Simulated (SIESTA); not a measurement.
# In3Cu under changes of volume

One of the cells (22.521 Å³/atom); the others are scaled copies at fixed shape and fractional positions:

```
In Cu
1.0
     4.48277    0.00000    0.00000
     0.00000    4.48277    0.00000
     0.00000    0.00000    4.48277
In Cu
3 1
Direct
  0.50000 0.50000 0.00000
  0.50000 0.00000 0.50000
  0.00000 0.50000 0.50000
  0.00000 0.00000 0.00000
```

The cell comes from a database or a generator and needn't be the stable form of this composition.

| Property | Result |
| --- | --- |
| Program | SIESTA 5.4.2 |
| Functional | LDA |
| Potentials or basis | PseudoDojo 0.4 standard (LDA files) |
| Basis | DZP (energy shift 0.003 Ry; two zetas on semicore shells) |
| Grid cutoff | 800 Ry |
| Energy shift | 0.003 Ry |
| k mesh | 6 × 6 × 6 |
| Occupations | fermi-dirac, width 0.05 eV |
| Spin | no spin polarisation |

```csv
volume (Å³/atom),energy over the lowest point (meV/atom),pressure (GPa)
21.169,0.00,-2.0
21.620,6.96,-3.0
22.070,?,?
22.521,28.40,-4.6
22.971,42.47,-5.3
23.421,58.51,-6.0
23.872,76.20,-6.5
```

Question: What does the run at 22.070 Å³/atom give?

Answer: Energy over the lowest point 16.49 meV/atom; pressure -3.8 GPa.

Worked out: A Birch-Murnaghan fit of order 3 (a polynomial in V^(-2/3)) to the other rows has no minimum within the range. It gives 16.48 meV/atom at 22.070 Å³/atom, against the run's 16.49, and -dE/dV = -3.8 GPa, against -3.8.

Energies are extrapolated to zero smearing.

Caveats: short orbitals over semicore shells can move pressures by several GPa; the basis of atomic orbitals isn't converged, which shifts pressures, moduli and gaps.

Cost: 7 timed runs behind this (LDA single point; inputs of 4 atoms) took 3.8 to 4.5 min of wall time each (median 4.1 min), on one thread of Intel Xeon Platinum 8488C (Sapphire Rapids). Launch command: `siesta < In3Cu.fdf > In3Cu.out 2>&1`. The hosts were shared with other jobs, which can slow a run.
